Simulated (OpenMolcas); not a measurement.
# Ru⁴⁺ among point charges: CASSCF and CASPT2 levels and susceptibility, part 2 of 2

Aim: the splitting of the states of Ru⁴⁺ in the field of 4 point charges, its lowest levels with spin-orbit coupling and its magnetic susceptibility.

OpenMolcas 26.06; ANO-RCC-VDZP, DKH2, active space 4 electrons in 5 orbitals (4d), orbitals: per spin and parity. Surroundings: 4 point charges of -2 e arranged as a tetrahedron (Td), 2.33 Å from the ion. The steps go on from the part before.

### Step 7. CASPT2: IPEA 0.25, imaginary shift 0.1 (closed shells correlated: 4s 4p)

Input file a.inp:

```
>>> COPY JOB001 $Project.JobIph
&CASPT2
Multistate=5 1 2 3 4 5
NoMult
Frozen=14
IPEA=0.25
Imaginary=0.1
MaxIter=60
WThr=0.0 0.3 0.05
PrWF=0.5
NoMix
>>> COPY JOB002 $Project.JobIph
&CASPT2
Multistate=45 1 2 3 4 5 6 7 8 9 10 11 12 13 14 15 16 17 18 19 20 21 22
23 24 25 26 27 28 29 30 31 32 33 34 35 36 37 38 39 40 41 42 43 44 45
NoMult
Frozen=14
IPEA=0.25
Imaginary=0.1
MaxIter=60
WThr=0.0 0.3 0.05
PrWF=0.5
NoMix
>>> COPY JOB003 $Project.JobIph
&CASPT2
Multistate=50 1 2 3 4 5 6 7 8 9 10 11 12 13 14 15 16 17 18 19 20 21 22
23 24 25 26 27 28 29 30 31 32 33 34 35 36 37 38 39 40 41 42 43 44 45 46
47 48 49 50
NoMult
Frozen=14
IPEA=0.25
Imaginary=0.1
MaxIter=60
WThr=0.0 0.3 0.05
PrWF=0.5
NoMix
```

The log of the run:

```text
Orbital specifications:
      -----------------------

      Symmetry species                           1
                                                 a
      Frozen orbitals                           14
      Inactive orbitals                          4
      Active orbitals                            5
      Secondary orbitals                        20
      Deleted orbitals                           0
      Number of basis functions                 43
Type of calculation                        SS-CASPT2
      Fock operator                              state-specific
      IPEA shift                                 0.25
      Real shift                                 0.00
      Imaginary shift                            0.10
      The input orbitals will be transformed to quasi-canonical
Reference energy:       -4531.1954072100
      E2 (Non-variational):      -0.2200664719
      Shift correction:          -0.0000996362
      E2 (Variational):          -0.2201661081
      Total energy:           -4531.4155733181
      Residual norm:              0.0000001125
      Reference weight:           0.95659
      Contributions to the CASPT2 correlation energy
      Active & Virtual Only:         -0.0309142489
      One Inactive Excited:          -0.1093590611
      Two Inactive Excited:          -0.0797931620
Reference energy:       -4531.1954072100
      E2 (Non-variational):      -0.2201063869
      Shift correction:          -0.0000997427
      E2 (Variational):          -0.2202061296
      Total energy:           -4531.4156133396
      Residual norm:              0.0000001195
      Reference weight:           0.95657
      Contributions to the CASPT2 correlation energy
      Active & Virtual Only:         -0.0309255149
      One Inactive Excited:          -0.1093893061
      Two Inactive Excited:          -0.0797915658
::    CASPT2 Root  1     Total energy:  -4531.41557332
::    CASPT2 Root  2     Total energy:  -4531.41561334
::    CASPT2 Root  3     Total energy:  -4531.41559689
::    CASPT2 Root  4     Total energy:  -4531.40747191
::    CASPT2 Root  5     Total energy:  -4531.40742252
Orbital specifications:
      -----------------------

      Symmetry species                           1
                                                 a
      Frozen orbitals                           14
      Inactive orbitals                          4
      Active orbitals                            5
      Secondary orbitals                        20
      Deleted orbitals                           0
      Number of basis functions                 43
Type of calculation                        SS-CASPT2
      Fock operator                              state-specific
      IPEA shift                                 0.25
      Real shift                                 0.00
      Imaginary shift                            0.10
      The input orbitals will be transformed to quasi-canonical
Reference energy:       -4531.1097782848
      E2 (Non-variational):      -0.2217576965
      Shift correction:          -0.0001029607
      E2 (Variational):          -0.2218606572
      Total energy:           -4531.3316389421
      Residual norm:              0.0000000443
      Reference weight:           0.95619
      Contributions to the CASPT2 correlation energy
      Active & Virtual Only:         -0.0288724559
      One Inactive Excited:          -0.1156626777
      Two Inactive Excited:          -0.0772225629
Reference energy:       -4531.1097782848
      E2 (Non-variational):      -0.2218607525
      Shift correction:          -0.0001032136
      E2 (Variational):          -0.2219639661
      Total energy:           -4531.3317422510
      Residual norm:              0.0000000436
      Reference weight:           0.95615
      Contributions to the CASPT2 correlation energy
      Active & Virtual Only:         -0.0289053875
      One Inactive Excited:          -0.1157250431
      Two Inactive Excited:          -0.0772303219
::    CASPT2 Root  1     Total energy:  -4531.33163894
::    CASPT2 Root  2     Total energy:  -4531.33174225
::    CASPT2 Root  3     Total energy:  -4531.33164605
::    CASPT2 Root  4     Total energy:  -4531.32942757
::    CASPT2 Root  5     Total energy:  -4531.32934362
::    CASPT2 Root  6     Total energy:  -4531.32916786
::    CASPT2 Root  7     Total energy:  -4531.32779185
::    CASPT2 Root  8     Total energy:  -4531.32777260
::    CASPT2 Root  9     Total energy:  -4531.32765485
::    CASPT2 Root 10     Total energy:  -4531.32468374
::    CASPT2 Root 11     Total energy:  -4531.32508161
::    CASPT2 Root 12     Total energy:  -4531.32480047
::    CASPT2 Root 13     Total energy:  -4531.32479630
::    CASPT2 Root 14     Total energy:  -4531.32480309
::    CASPT2 Root 15     Total energy:  -4531.32085265
::    CASPT2 Root 16     Total energy:  -4531.32078809
::    CASPT2 Root 17     Total energy:  -4531.32072346
::    CASPT2 Root 18     Total energy:  -4531.31883779
::    CASPT2 Root 19     Total energy:  -4531.31901440
::    CASPT2 Root 20     Total energy:  -4531.31884369
::    CASPT2 Root 21     Total energy:  -4531.31751527
::    CASPT2 Root 22     Total energy:  -4531.31500580
::    CASPT2 Root 23     Total energy:  -4531.31503511
::    CASPT2 Root 24     Total energy:  -4531.31503316
::    CASPT2 Root 25     Total energy:  -4531.31075183
::    CASPT2 Root 26     Total energy:  -4531.31073239
::    CASPT2 Root 27     Total energy:  -4531.30623684
::    CASPT2 Root 28     Total energy:  -4531.30624698
::    CASPT2 Root 29     Total energy:  -4531.30628633
::    CASPT2 Root 30     Total energy:  -4531.30710844
Orbital specifications:
      -----------------------

      Symmetry species                           1
                                                 a
      Frozen orbitals                           14
      Inactive orbitals                          4
      Active orbitals                            5
      Secondary orbitals                        20
      Deleted orbitals                           0
      Number of basis functions                 43
Type of calculation                        SS-CASPT2
      Fock operator                              state-specific
      IPEA shift                                 0.25
      Real shift                                 0.00
      Imaginary shift                            0.10
      The input orbitals will be transformed to quasi-canonical
Reference energy:       -4531.0711658748
      E2 (Non-variational):      -0.2213042431
      Shift correction:          -0.0000963809
      E2 (Variational):          -0.2214006241
      Total energy:           -4531.2925664988
      Residual norm:              0.0000005817
      Reference weight:           0.95723
      Contributions to the CASPT2 correlation energy
      Active & Virtual Only:         -0.0279782734
      One Inactive Excited:          -0.1164899260
      Two Inactive Excited:          -0.0768360437
Reference energy:       -4531.0673437644
      E2 (Non-variational):      -0.2234879979
      Shift correction:          -0.0001012107
      E2 (Variational):          -0.2235892087
      Total energy:           -4531.2909329731
      Residual norm:              0.0000009691
      Reference weight:           0.95607
      Contributions to the CASPT2 correlation energy
      Active & Virtual Only:         -0.0272950554
      One Inactive Excited:          -0.1206283768
      Two Inactive Excited:          -0.0755645658
::    CASPT2 Root  1     Total energy:  -4531.29256650
::    CASPT2 Root  2     Total energy:  -4531.29093297
::    CASPT2 Root  3     Total energy:  -4531.29172338
::    CASPT2 Root  4     Total energy:  -4531.29177942
::    CASPT2 Root  5     Total energy:  -4531.28802687
::    CASPT2 Root  6     Total energy:  -4531.28795691
::    CASPT2 Root  7     Total energy:  -4531.28817356
::    CASPT2 Root  8     Total energy:  -4531.28471601
::    CASPT2 Root  9     Total energy:  -4531.28528223
::    CASPT2 Root 10     Total energy:  -4531.28299258
::    CASPT2 Root 11     Total energy:  -4531.28230616
::    CASPT2 Root 12     Total energy:  -4531.28237808
::    CASPT2 Root 13     Total energy:  -4531.28207759
::    CASPT2 Root 14     Total energy:  -4531.28680140
::    CASPT2 Root 15     Total energy:  -4531.28567855
::    CASPT2 Root 16     Total energy:  -4531.28598301
::    CASPT2 Root 17     Total energy:  -4531.28559999
::    CASPT2 Root 18     Total energy:  -4531.28185302
::    CASPT2 Root 19     Total energy:  -4531.28196700
::    CASPT2 Root 20     Total energy:  -4531.27832213
::    CASPT2 Root 21     Total energy:  -4531.27844569
::    CASPT2 Root 22     Total energy:  -4531.27836283
::    CASPT2 Root 23     Total energy:  -4531.27309001
::    CASPT2 Root 24     Total energy:  -4531.25912482
::    CASPT2 Root 25     Total energy:  -4531.25909337
::    CASPT2 Root 26     Total energy:  -4531.25901292
::    CASPT2 Root 27     Total energy:  -4531.25030836
::    CASPT2 Root 28     Total energy:  -4531.25036218
::    CASPT2 Root 29     Total energy:  -4531.23756473
::    CASPT2 Root 30     Total energy:  -4531.23584682
```

Time for this run: 7.8 s (1 thread of Arm Neoverse V2, shared host).

SS-CASPT2: lowest energy less the reference's lowest, -0.2202 hartree; reference weights 0.943 to 0.957.

States without spin-orbit coupling:

```csv
state,degeneracy,E (cm-1),free-ion L (%)
5T2,3,0,D (100)
5E,2,1788,D (100)
3T1,3,18418,H (89)
3T2,3,18937,H (95)
3T1,3,19282,H (82)
3E,2,19909,H (99)
3T1,3,19927,P (69)
3T2,3,20808,F (72)
3T1,3,21222,F (59)
3A2,1,21526,F (100)
3T2,3,22073,G (76)
3E,2,23012,G (98)
3A1,1,23810,G (100)
3T1,3,23997,G (82)
1A1,1,27002,I (69)
1T1,3,27240,I (82)
3T2,3,27253,D (99)
1T2,3,27992,I (98)
3E,2,28263,D (99)
1A1,1,28267,G (64)
1T1,3,28497,G (82)
1E,2,28662,I (68)
1A2,1,29103,I (100)
1T2,3,29265,I (94)
```

With spin-orbit coupling:

| E (cm-1) | Degeneracy | Label | 2S+1 |
| --- | --- | --- | --- |
| 0 | 1 | A1 | 5 |
| 470 | 3 | T1 | 5 |
| 1060 | 3 | T2 | 5 |
| 1530 | 2 | E | 5 |
| 2030 | 3 | T1 | 5 |
| 2560 | 3 | T2 | 5 |
| 3670 | 1 | A2 | 5 |
| 4020 | 3 | T2 | 5 |
| 4200 | 2 | E | 5 |
| 4280 | 3 | T1 | 5 |
| 4360 | 1 | A1 | 5 |
| 17510 | 1 | A1 | 3 |
| 19140 | 3 | T1 | 3 |
| 19150 | 2 | E | 3 |
| 19400 | 1 | A1 | 3 |
| 19570 | 3 | T2 | 3 |
| 19920 | 3 | T1 | 3 |
| 20240 | 3 | T2 | 3 |
| 20550 | 3 | T1 | 3 |
| 20550 | 2 | E | 3 |
| 20660 | 1 | A2 | 3 |
| 20870 | 3 | T1 | 3 |
| 21150 | 2 | E | 3 |
| 21210 | 3 | T2 | 3 |

Powder χT (cm³ K/mol): 0.01 at 2 K, 0.01 at 5 K, 0.03 at 10 K, 0.05 at 20 K, 0.13 at 50 K, 0.26 at 100 K, 0.39 at 150 K, 0.52 at 200 K, 0.64 at 250 K, 0.74 at 300 K.

### Step 8. The methods side by side

A. CASSCF
B. SS-CASPT2, IPEA 0.25, imaginary shift 0.1 (closed shells correlated: 4s 4p)

```csv
method,ground state,first state of that spin (cm-1),first gap with spin-orbit (cm-1),χT at 300 K
A,5T2,5E 1480,456.3,0.73
B,5T2,5E 1788,466.8,0.74
```

### Step 9. Outcome

This closing draws on all 2 parts.

| quantity | value |
| --- | --- |
| method | SS-CASPT2, IPEA 0.25, imaginary shift 0.1 (closed shells correlated: 4s 4p) |
| spin-free ground state | 5T2, 3-fold in its orbital part |
| first state of the same spin within the active space | 5E at 1790 cm⁻¹ |
| lowest level | 1-fold A1 |
| next level | 466.8 cm⁻¹ |
| χT at 300 K | 0.74 cm³ K/mol |
| effective moment at 300 K | 2.43 μB |

Cost by method:

```csv
method,time of its own steps,time with the reference
A. CASSCF,22 s,22 s
"B. SS-CASPT2, IPEA 0.25, imaginary shift 0.1, +4s 4p",7.8 s,29 s
```

Times are of one thread on a shared host.

**Reading.** The spin-free ground state (5T2) comes to 100 % from free-ion D terms and keeps the highest spin of the shell. χT at 300 K is 0.74, against 3.01 cm³ K/mol for the spin alone, so spin-orbit coupling lowers it. An active space of the d shell alone favours high spin; real ions in strong fields can be low spin. CASPT2 does not keep the components of a term degenerate, and the means are used. The field of point charges can differ much from that of real complexes. Point charges carry no covalency, so the field is a model and not that of real ligands.
